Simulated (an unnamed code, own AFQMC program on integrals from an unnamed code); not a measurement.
# HSe (doublet): quantum Monte Carlo beside coupled cluster as a free ligand, def2-TZVP, part 2 of 2

unnamed code, Gaussian basis, and an in-house AFQMC program on its integrals; all values are calculated; def2-TZVP, frozen cores.

### 9 B2PLYP (unrestricted)

Input file in.yaml:

```yaml
crystal:
  periodic: [false, false, false]
  atoms:
    - {symbol: Se, position_ang: [0.858299, 0.255789, 1.171865]}
    - {symbol: H, position_ang: [0.174041, 1.558721, 1.250135]}
basis:
  gaussian: {orbitals: def2-TZVP}
magnetization: {spin_polarized: true, initial_magnetization: 1}
hamiltonian: {xc: {name: B2PLYP}}
correlation: {electrons: outside_noble_gas}
```

Launch:

```console
$ dft run in.yaml --threads 1 --pin off --events-out ev --progress --plain --max-ram 5120MiB --backend cpu
```

The program printed, shortened:

```text
Functional definition: B2PLYP
  name "B2PLYP"
  cite "Grimme, J. Chem. Phys. 124, 034108 (2006) doi:10.1063/1.2148954"
  cite "Becke, Phys. Rev. A 38, 3098 (1988) doi:10.1103/PhysRevA.38.3098"
  cite "Lee, Yang & Parr, Phys. Rev. B 37, 785 (1988) doi:10.1103/PhysRevB.37.785"
[...]
374 factors; integrals over basis functions are off by at most 1.4e-3 eV
[...]
mean field -65352.35916854 eV, -2401.6549020239 hartree, gradient 2.0e-6 eV, S^2 0.755190; 0 other end points of the search recorded, 0 dependent functions left out
14 core orbitals not correlated: weight in the atoms' cores, before any rotation towards them, 1.000 or more for the frozen orbitals, at most 0.000 for the correlated occupied ones
reference -65352.35926904 eV, -2401.6549057172 hartree; 4, 3 occupied and 36, 37 virtual orbitals, 374 factors
second order -4.34753110 eV of doubles, -0.00000000 eV of singles
Total energy: -65353.53310244 eV, -2401.6980432989 hartree
```

Run time: 2.2 s. Hardware: 1 thread of AMD EPYC 7R13 (Zen 3), shared host; peak memory 1.5 GiB.

From the report: ⟨S²⟩ of the determinant 0.755 (pure doublet: 0.75).

### 10 Phaseless AFQMC, CISD trial on UHF

It reads the integrals that the CCSD(T) run on this determinant wrote.

Launch:

```console
$ afqmc ham --method phaseless --trial cisd --walkers 4000 --populations 20 --least-time 60 --time-step 0.005 --steps-per-block 50 --equilibration-blocks 28 --max-blocks 4000 --target-error 0.0001 --factor-cut 1e-05 --start spin_pure --seed 2639 --release-times 0.24,0.5,1,1.5 --release-step 0.02 --release-every 3 --taylor-order 6
```

The program printed:

```text
orbitals 40  electrons 4 3  factors 304 of 374
reference energy -2400.40953658 Eh
CCSD correlation -0.15226584 Eh in 9 cycles, weight of the determinant in the CISD state 0.9235
energy of the start -2400.561615 Eh
 block  time / (1/Eh)  mean weight  energy / Eh
     1     0.250  0.9998  -2400.561163
     2     0.500  0.9997  -2400.562538
     3     0.750  1.0000  -2400.563770
     4     1.000  0.9999  -2400.564767
     5     1.250  1.0003  -2400.565549
     6     1.500  1.0001  -2400.566045
     7     1.750  0.9999  -2400.566181
     8     2.000  1.0000  -2400.566636
     9     2.250  1.0000  -2400.566976
    10     2.500  0.9999  -2400.567239
    11     2.750  1.0000  -2400.566895
    12     3.000  1.0000  -2400.566662
    13     3.250  0.9998  -2400.566823
    14     3.500  0.9997  -2400.567186
    15     3.750  1.0000  -2400.567582
    16     4.000  1.0001  -2400.567533
    17     4.250  0.9999  -2400.567372
    18     4.500  0.9999  -2400.567543
    19     4.750  0.9999  -2400.567672
    20     5.000  1.0001  -2400.567773
    21     5.250  0.9997  -2400.567585
    22     5.500  1.0000  -2400.567852
    23     5.750  1.0002  -2400.567827
    24     6.000  1.0002  -2400.567576
    25     6.250  1.0001  -2400.567554
    26     6.500  1.0000  -2400.567512
    27     6.750  0.9998  -2400.567274
    28     7.000  1.0003  -2400.566863
    29     7.250  1.0000  -2400.567110
    30     7.500  1.0000  -2400.567233
    31     7.750  1.0000  -2400.567314
    32     8.000  1.0000  -2400.567309
    33     8.250  0.9995  -2400.567603
    34     8.500  0.9999  -2400.567901
    35     8.750  1.0001  -2400.567193
    36     9.000  0.9999  -2400.567274
    37     9.250  0.9998  -2400.567589
    38     9.500  1.0003  -2400.567358
    39     9.750  0.9999  -2400.567145
    40    10.000  1.0002  -2400.567572
    41    10.250  1.0001  -2400.567334
    42    10.500  1.0002  -2400.567309
    43    10.750  1.0001  -2400.567638
    44    11.000  1.0001  -2400.567429
    45    11.250  1.0002  -2400.567419
    46    11.500  0.9999  -2400.567096
    47    11.750  0.9999  -2400.567507
    48    12.000  0.9999  -2400.567762
    49    12.250  1.0000  -2400.567800
    50    12.500  0.9998  -2400.567609
    51    12.750  1.0000  -2400.567119
    52    13.000  0.9996  -2400.567093
    53    13.250  0.9998  -2400.567040
    54    13.500  0.9998  -2400.567329
    55    13.750  1.0000  -2400.567332
    56    14.000  0.9999  -2400.567318
    57    14.250  1.0001  -2400.567194
    58    14.500  0.9999  -2400.567674
    59    14.750  0.9999  -2400.567342
    60    15.000  0.9999  -2400.568977
    61    15.250  1.0000  -2400.567500
    62    15.500  1.0001  -2400.567263
    63    15.750  1.0001  -2400.567409
    64    16.000  1.0000  -2400.567550
    65    16.250  1.0004  -2400.567194
    66    16.500  0.9997  -2400.567260
    67    16.750  1.0001  -2400.567379
    68    17.000  1.0001  -2400.567668
    69    17.250  1.0002  -2400.567598
    70    17.500  1.0002  -2400.567645
    71    17.750  1.0001  -2400.567567
    72    18.000  1.0000  -2400.567329
    73    18.250  1.0000  -2400.567239
    74    18.500  0.9999  -2400.567393
    75    18.750  1.0000  -2400.567318
    76    19.000  1.0000  -2400.566967
    77    19.250  0.9996  -2400.567379
    78    19.500  1.0002  -2400.567250
error from the spread of 20 populations
released: time / (1/Eh)  energy / Eh  error  mean overlap
  0.24  -2400.567448  0.000057  1.0006
  0.50  -2400.567487  0.000046  1.0001
  1.00  -2400.567551  0.000045  0.9984
  1.50  -2400.567646  0.000048  0.9934
energy -2400.567417 +/- 0.000088 Eh
```

Energy -65322.7672 ± 0.0024 eV. Caveats: constraint bias not in the error.

### 11 Phaseless AFQMC, single-determinant trial on UHF

It reads the integrals that the CCSD(T) run on this determinant wrote.

Launch:

```console
$ afqmc ham --method phaseless --trial hf --walkers 4000 --populations 20 --least-time 40 --time-step 0.005 --steps-per-block 20 --equilibration-blocks 112 --max-blocks 4000 --target-error 0.00048 --factor-cut 1e-05 --start spin_pure --seed 8137 --taylor-order 6
```

The program printed:

```text
orbitals 40  electrons 4 3  factors 304 of 374
reference energy -2400.40953658 Eh
CCSD correlation -0.15226584 Eh in 9 cycles, weight of the determinant in the CISD state 0.9235
energy of the start -2400.409690 Eh
 block  time / (1/Eh)  mean weight  energy / Eh
     1     0.100  1.0006  -2400.441320
     2     0.200  1.0011  -2400.465447
     3     0.300  1.0008  -2400.483724
     4     0.400  1.0011  -2400.497206
     5     0.500  1.0009  -2400.509490
     6     0.600  1.0007  -2400.518221
     7     0.700  1.0005  -2400.525431
     8     0.800  1.0004  -2400.531885
     9     0.900  1.0005  -2400.536578
    10     1.000  1.0004  -2400.539750
    13     1.300  1.0000  -2400.553895
    19     1.900  0.9999  -2400.559896
    25     2.500  1.0000  -2400.563484
    31     3.100  0.9998  -2400.566139
    37     3.700  1.0001  -2400.565490
    43     4.300  1.0003  -2400.564163
    49     4.900  1.0000  -2400.569202
    55     5.500  0.9999  -2400.567398
    61     6.100  0.9999  -2400.567610
    67     6.700  1.0000  -2400.567311
    73     7.300  0.9998  -2400.567673
    79     7.900  1.0001  -2400.564469
    85     8.500  0.9998  -2400.567910
    91     9.100  1.0001  -2400.564077
    97     9.700  1.0003  -2400.567745
   103    10.300  0.9999  -2400.570319
   109    10.900  1.0002  -2400.570789
   115    11.500  1.0000  -2400.572814
   121    12.100  1.0000  -2400.565561
   127    12.700  0.9998  -2400.567424
   133    13.300  1.0001  -2400.566810
   139    13.900  1.0000  -2400.568179
   145    14.500  0.9996  -2400.569067
   151    15.100  1.0002  -2400.565853
   157    15.700  1.0000  -2400.567994
   163    16.300  0.9998  -2400.566386
   169    16.900  1.0000  -2400.565632
   175    17.500  1.0001  -2400.565384
   181    18.100  1.0002  -2400.566071
   187    18.700  1.0002  -2400.566471
   193    19.300  0.9998  -2400.566033
   199    19.900  1.0001  -2400.565036
   205    20.500  0.9999  -2400.566414
   211    21.100  1.0000  -2400.565840
   217    21.700  0.9999  -2400.564604
   223    22.300  0.9999  -2400.569466
   229    22.900  1.0002  -2400.567185
   235    23.500  1.0002  -2400.567310
   241    24.100  1.0001  -2400.565036
   247    24.700  1.0002  -2400.565542
   253    25.300  1.0001  -2400.562061
   259    25.900  1.0001  -2400.564605
   265    26.500  0.9999  -2400.563243
   271    27.100  0.9999  -2400.563000
error from the spread of 20 populations
energy -2400.566127 +/- 0.000451 Eh
```

Energy -65322.7321 ± 0.0123 eV. Caveats: constraint bias not in the error.

### 12 Free-projection AFQMC, CISD trial on UHF

It reads the integrals that the CCSD(T) run on this determinant wrote.

Launch:

```console
$ afqmc ham --method free --trial cisd --walkers 4000 --time-step 0.03 --max-blocks 4000 --target-error 0.00019 --factor-cut 1e-05 --seed 8224 --times 0,0.3,0.6,1.2,1.8,2.4,3.6,4.8,6 --taylor-order 8
```

The program printed:

```text
orbitals 40  electrons 4 3  factors 304 of 374
reference energy -2400.40953658 Eh
CCSD correlation -0.15226584 Eh in 9 cycles, weight of the determinant in the CISD state 0.9235
repeat  energy at the last time / Eh  error
    10  -2400.567536  0.000105
    20  -2400.567515  0.000068
    30  -2400.567514  0.000057
time / (1/Eh)  energy / Eh  error  mean overlap
  0.00  -2400.561819  0.000009  1.0831
  0.30  -2400.565223  0.000017  1.0833
  0.60  -2400.566468  0.000021  1.0823
  1.20  -2400.567251  0.000026  1.0829
  1.80  -2400.567460  0.000024  1.0843
  2.40  -2400.567570  0.000034  1.0841
  3.60  -2400.567642  0.000047  1.0855
  4.80  -2400.567628  0.000061  1.0824
  6.00  -2400.567530  0.000057  1.0878
energy -2400.567530 +/- 0.000057 Eh
```

Energy -65322.7703 ± 0.0016 eV. Caveats: remainder of the start not in the error.

### 13 All levels side by side

On the UHF determinant, counted from CCSDT(Q) (a yardstick, not exact):

```tsv
level	energy (eV)	from CCSDT(Q) (kJ/mol)	statistical error (kJ/mol)
HF	-65318.4710	+414.9	
MP2	-65322.0072	+73.7	
CCSD	-65322.6144	+15.1	
CCSD(T)	-65322.7479	+2.2	
CCSDT(Q)	-65322.7707	0.0	
Phaseless AFQMC, CISD trial, step 0.005, 4000 walkers	-65322.7672	+0.3	0.2
Phaseless AFQMC, single-determinant trial, step 0.005, 4000 walkers	-65322.7321	+3.7	1.2
Free-projection AFQMC, CISD trial, step 0.03, 4000 walkers	-65322.7703	0.0	0.1
```

The functionals' totals stand on their own zeros and serve differences with other points: PBE -65354.936 eV; r2SCAN -65364.500 eV; PBE0 -65357.093 eV; B3LYP -65365.927 eV; wB97M-V -65361.102 eV; B2PLYP -65353.533 eV.

### 14 What came out

What follows sums up all 2 parts.

```
                                                      quantity              value
                                  CCSD(T) on UHF from CCSDT(Q)        +2.2 kJ/mol
              Phaseless AFQMC, CISD trial on UHF from CCSDT(Q)  +0.3 ± 0.2 kJ/mol
Phaseless AFQMC, single-determinant trial on UHF from CCSDT(Q)  +3.7 ± 1.2 kJ/mol
        Free-projection AFQMC, CISD trial on UHF from CCSDT(Q)   0.0 ± 0.1 kJ/mol
```

In words: On UHF the phaseless walk with the CISD trial lies +0.3 kJ/mol from CCSDT(Q), within three error bars. Free projection has no constraint; at the last time it gives 0.0 ± 0.1 kJ/mol, and from a start that isn't spin pure other spins can mix in. Error bars are statistical and leave out the constraint, the time step and what remains of the start.
